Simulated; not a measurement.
# C₂H₂OSi (SMILES O=CC#[SiH]): one structure at several levels

A test off equilibrium: a structure displaced at random from a GFN2-xTB minimum is computed at several levels, and each is set against CCSD(T).

The runs use an electronic-structure code, Gaussian basis; single points in def2-TZVPP.

Correlated methods freeze the cores.

### 1 The starting structure

SMILES `O=CC#[SiH]`, 6 atoms, charge 0, spin multiplicity 1.

Atoms are counted from 1 here; the program's logs count them from 0.

Bond lengths: O1–C2 1.075 Å, C2–C3 1.549 Å, C2–H5 1.339 Å, C3–Si4 1.745 Å, Si4–H6 1.508 Å. Angles: O1–C2–C3 143.0°, O1–C2–H5 120.3°, C3–C2–H5 96.7°, C2–C3–Si4 115.6°, C3–Si4–H6 172.7°.

Geometry (Å):

```
O     1.0401   -1.1089    1.1480
C     1.0593   -0.5554    0.2272
C     0.2006    0.3526   -0.6883
Si   -1.4255    0.6600   -0.1359
H     2.1482   -0.5761   -0.5511
H    -2.8151    1.0974    0.2551
```

### 2 CCSD(T)/def2-TZVPP

File run/in.yaml:

```yaml
crystal:
  periodic: [false, false, false]
  atoms:
    - {symbol: O, position_ang: [1.040100, -1.108900, 1.148000]}
    - {symbol: C, position_ang: [1.059300, -0.555400, 0.227200]}
    - {symbol: C, position_ang: [0.200600, 0.352600, -0.688300]}
    - {symbol: Si, position_ang: [-1.425500, 0.660000, -0.135900]}
    - {symbol: H, position_ang: [2.148200, -0.576100, -0.551100]}
    - {symbol: H, position_ang: [-2.815100, 1.097400, 0.255100]}
basis:
  gaussian: {orbitals: def2-TZVPP}
correlation: {method: ccsd_t}
output: {forces: true}
```

The command line of these runs was not kept.

The log of the run (excerpt; [...] marks lines left out):

```text
Functional definition: HF
  name "HF"
  cite "Fock, Z. Phys. 61, 126 (1930) doi:10.1007/BF01340294"
  parent pbe
[...]
1001 factors; integrals over basis functions are off by at most 8.5e-4 eV
[...]
mean field -11986.25393710 eV, -440.4867076139 hartree, gradient 3.2e-6 eV, S^2 0.000000; 0 other end points of the search recorded, 0 dependent functions left out; unrestricted orbitals would lower it
[...]
8 core orbitals not correlated: weight in the atoms' cores, before any rotation towards them, 1.000 or more for the frozen orbitals, at most 0.000 for the correlated occupied ones
reference -11986.25393710 eV, -440.4867076139 hartree; 10, 10 occupied and 145, 145 virtual orbitals, 1001 factors
second order -18.10673322 eV of doubles, -0.00000000 eV of singles
cycle   1  -17.50876842 eV  change    6.0e-1 eV  update   1.7e-1
[...]
cycle  17  -18.46108155 eV  change    4.1e-7 eV  update   1.3e-6
perturbative correction -1.15491272 eV, -0.0424422597 hartree
[...]
Total energy: -12005.86993137 eV, -441.2075821070 hartree
Atom 0 at     1.040100    -1.108900     1.148000 Å, force    -1.449832    -7.418140    13.311991 eV/Å
Atom 1 at     1.059300    -0.555400     0.227200 Å, force     4.049704     8.118761   -16.737549 eV/Å
Atom 2 at     0.200600     0.352600    -0.688300 Å, force    -2.184329    -0.227262     1.957655 eV/Å
Atom 3 at    -1.425500     0.660000    -0.135900 Å, force     1.302780    -0.702184     0.401239 eV/Å
Atom 4 at     2.148200    -0.576100    -0.551100 Å, force    -1.858361    -0.105449     1.754536 eV/Å
Atom 5 at    -2.815100     1.097400     0.255100 Å, force     0.140038     0.334274    -0.687872 eV/Å
Dipole moment:    -0.698034     0.299989    -0.019583 e Å
```

Wall time 76 s (4 threads, shared host); peak memory 2.4 GiB.

### 3 PBE0-D4/def2-TZVPP

run/in.yaml, as its differences from that of step 2:

```diff
@@ -11,3 +11,3 @@
   gaussian: {orbitals: def2-TZVPP}
-correlation: {method: ccsd_t}
-output: {forces: true}
+hamiltonian: {xc: pbe0, dispersion: d4}
+output: {forces: true, orbitals: {seedname: orbitals}}
```

The log in run was not kept; the run's report gives a total energy of -12017.991209 eV.

Wall time 1.3 s (4 threads, shared host); peak memory 0.3 GiB.

### 4 wB97M-V/def2-TZVPP

run/in.yaml, as its differences from that of step 3:

```diff
@@ -11,3 +11,3 @@
   gaussian: {orbitals: def2-TZVPP}
-hamiltonian: {xc: pbe0, dispersion: d4}
-output: {forces: true, orbitals: {seedname: orbitals}}
+hamiltonian: {xc: {name: wB97M-V}}
+output: {forces: true}
```

The log of the run (excerpt; [...] marks lines left out):

```text
Functional definition: wB97M-V
  name "wB97M-V"
  cite "Mardirossian & Head-Gordon, J. Chem. Phys. 144, 214110 (2016) doi:10.1063/1.4952647"
  cite "Becke, J. Chem. Phys. 107, 8554 (1997) doi:10.1063/1.475007"
  cite "Vydrov & Van Voorhis, J. Chem. Phys. 133, 244103 (2010) doi:10.1063/1.3521275"
  # Of w^i u^j: cxij and so on, Table III.
[...]
  gx(w, u) = 1 - cx + cx01*u + cx10*w
  gss(w, u) = css00 + css04*u^4 + css10*w + css20*w^2 + css43*w^4*u^3
  gos(w, u) = cos00 + cos10*w + (cos20 + cos21*u)*w^2 + (cos60 + cos61*u)*w^6
[...]
      + integral(e_c_pw_mod_opposite_spin*gos(b97_w_opposite, b97_u_opposite)) + vv10(b, c)
920 factors; their error is unknown
199 factors; integrals over basis functions are off by at most 4.9e-5 eV
[...]
mean field -12023.96105366 eV, -441.8724185886 hartree, gradient 6.8e-5 eV, S^2 0.000000; 0 other end points of the search recorded, 0 dependent functions left out
[...]
reference -12023.96109618 eV, -441.8724201511 hartree; 18, 18 occupied and 145, 145 virtual orbitals, 920 factors
Total energy: -12023.96109618 eV, -441.8724201511 hartree
Atom 0 at     1.040100    -1.108900     1.148000 Å, force    -1.384804    -7.062642    12.667108 eV/Å
Atom 1 at     1.059300    -0.555400     0.227200 Å, force     3.787419     7.940690   -16.232664 eV/Å
Atom 2 at     0.200600     0.352600    -0.688300 Å, force    -2.938172    -0.207686     2.364861 eV/Å
Atom 3 at    -1.425500     0.660000    -0.135900 Å, force     2.176066    -0.781901    -0.006716 eV/Å
Atom 4 at     2.148200    -0.576100    -0.551100 Å, force    -1.898282    -0.124094     1.822274 eV/Å
Atom 5 at    -2.815100     1.097400     0.255100 Å, force     0.257774     0.235633    -0.614864 eV/Å
Dipole moment:    -0.864196     0.334236     0.036616 e Å
```

It took 4.4 s on 4 threads, shared host; peak memory 0.39 GiB.

### 5 r2SCAN-D4/def2-TZVPP

run/in.yaml, as its differences from that of step 4:

```diff
@@ -11,3 +11,3 @@
   gaussian: {orbitals: def2-TZVPP}
-hamiltonian: {xc: {name: wB97M-V}}
+hamiltonian: {xc: r2scan, dispersion: d4}
 output: {forces: true}
```

The log in run was not kept; the run's report gives a total energy of -12023.224663 eV.

Wall time 2.1 s (4 threads, shared host); peak memory 0.18 GiB.

### 6 PBE-D4/def2-TZVPP

run/in.yaml, as its differences from that of step 5:

```diff
@@ -11,3 +11,3 @@
   gaussian: {orbitals: def2-TZVPP}
-hamiltonian: {xc: r2scan, dispersion: d4}
+hamiltonian: {xc: pbe, dispersion: d4}
 output: {forces: true}
```

The log of the run (excerpt; [...] marks lines left out):

```text
Functional definition: PBE
  name "PBE"
  cite "Perdew, Burke & Ernzerhof, Phys. Rev. Lett. 77, 3865 (1996) doi:10.1103/PhysRevLett.77.3865"
[... 1 set-up line as earlier in the session ...]
[...]
917 factors; their error is unknown
[...]
mean field -12017.65609668 eV, -441.6407156931 hartree, gradient 2.9e-5 eV, S^2 0.000000; 0 other end points of the search recorded, 0 dependent functions left out
[...]
reference -12017.65613115 eV, -441.6407169599 hartree; 18, 18 occupied and 145, 145 virtual orbitals, 917 factors
Total energy: -12017.77805990 eV, -441.6451977586 hartree
Atom 0 at     1.040100    -1.108900     1.148000 Å, force    -1.200767    -7.625412    13.451412 eV/Å
Atom 1 at     1.059300    -0.555400     0.227200 Å, force     3.266237     8.370293   -16.516043 eV/Å
Atom 2 at     0.200600     0.352600    -0.688300 Å, force    -1.852806    -0.426513     1.945846 eV/Å
Atom 3 at    -1.425500     0.660000    -0.135900 Å, force     1.684255    -0.587673    -0.018793 eV/Å
Atom 4 at     2.148200    -0.576100    -0.551100 Å, force    -1.635222    -0.060217     1.518006 eV/Å
Atom 5 at    -2.815100     1.097400     0.255100 Å, force    -0.261698     0.329522    -0.380427 eV/Å
Dipole moment:    -0.672250     0.255647     0.028956 e Å
```

Wall time 1.1 s (4 threads, shared host); peak memory 0.16 GiB.

### 7 BLYP-D4/def2-TZVPP

run/in.yaml, as its differences from that of step 6:

```diff
@@ -11,3 +11,3 @@
   gaussian: {orbitals: def2-TZVPP}
-hamiltonian: {xc: pbe, dispersion: d4}
+hamiltonian: {xc: {name: BLYP}, dispersion: d4}
 output: {forces: true}
```

The log in run was not kept; the run's report gives a total energy of -12025.907470 eV.

It took 1.1 s on 4 threads, shared host; peak memory 0.16 GiB.

### 8 SPW92/def2-TZVPP

run/in.yaml, as its differences from that of step 7:

```diff
@@ -11,3 +11,3 @@
   gaussian: {orbitals: def2-TZVPP}
-hamiltonian: {xc: {name: BLYP}, dispersion: d4}
+hamiltonian: {xc: lda}
 output: {forces: true}
```

The log in run was not kept; the run's report gives a total energy of -11961.022307 eV.

Wall time 0.75 s (4 threads, shared host); peak memory 0.16 GiB.

### 9 Side by side

| method | RMS force component (eV/Å) | RMS error against CCSD(T) (eV/Å) | angle to CCSD(T) forces (°) | dipole (D) |
| --- | --- | --- | --- | --- |
| CCSD(T) | 5.845 | reference | reference | 3.65 |
| PBE0-D4 | 5.594 | 0.384 | 2.9 | 4.05 |
| wB97M-V | 5.677 | 0.381 | 3.4 | 4.45 |
| r2SCAN-D4 | 5.620 | 0.328 | 2.4 | 3.73 |
| PBE-D4 | 5.821 | 0.307 | 3.0 | 3.46 |
| BLYP-D4 | 5.785 | 0.288 | 2.8 | 3.51 |
| SPW92 | 5.632 | 0.453 | 4.0 | 3.54 |

Energy less the free neutral atoms in their ground states at the same level (atoms from separate runs):

Differences are taken before rounding.

| method | rung | energy less atoms (kJ/mol) | from CCSD(T) (kJ/mol) |
| --- | --- | --- | --- |
| SPW92 | LDA | -2484.4 | -537.7 |
| PBE-D4 | GGA | -2156.7 | -210.1 |
| BLYP-D4 | GGA | -2082.4 | -135.8 |
| r2SCAN-D4 | meta-GGA | -2047.3 | -100.6 |
| PBE0-D4 | hybrid | -2027.2 | -80.5 |
| wB97M-V | range-separated hybrid | -2000.0 | -53.3 |
| Hartree-Fock | wavefunction | -1143.8 | +802.9 |
| MP2 | wavefunction | -2024.7 | -78.0 |
| CCSD | wavefunction | -1859.9 | +86.8 |
| CCSD(T) | wavefunction | -1946.7 | 0 |

Cost and force error (times from a shared host):

| method | time | RMS force error (eV/Å) |
| --- | --- | --- |
| CCSD(T) | 76 s | 0 |
| PBE0-D4 | 1.3 s | 0.384 |
| wB97M-V | 4.4 s | 0.381 |
| r2SCAN-D4 | 2.1 s | 0.328 |
| PBE-D4 | 1.1 s | 0.307 |
| BLYP-D4 | 1.1 s | 0.288 |
| SPW92 | 0.75 s | 0.453 |

### 10 What came out

```
                                  quantity                                                                                         value
energy less free atoms, CCSD(T)/def2-TZVPP                                                                                -1946.7 kJ/mol
                       RMS force component                                                          5.594 to 5.845 eV/Å over the methods
                           RMS force error  PBE0-D4 0.384, wB97M-V 0.381, r2SCAN-D4 0.328, PBE-D4 0.307, BLYP-D4 0.288, SPW92 0.453 eV/Å
                    HOMO and LUMO, PBE0-D4                                                                            -6.90 and -2.96 eV
                             T1 diagnostic                                                                                         0.034
```

In words: Against CCSD(T) the functionals' energies less atoms differ by -537.7 to -53.3 kJ/mol, PBE-D4 by -210.1 kJ/mol. CCSD(T) in triple zeta still lacks some correlation energy of the bonds, so part of these gaps is its own basis error and they don't rank the functionals. The forces of BLYP-D4 come nearest to CCSD(T), those of SPW92 are farthest. Frozen-core CCSD(T) forces in triple zeta carry basis errors of their own, and this is one geometry, so small gaps rank nothing. The T1 diagnostic is large here, over the usual mark for main-group molecules (transition-metal compounds often pass it harmlessly), so CCSD(T) itself may be off. The restricted Hartree–Fock reference is unstable towards an unrestricted one at one or more of these structures.
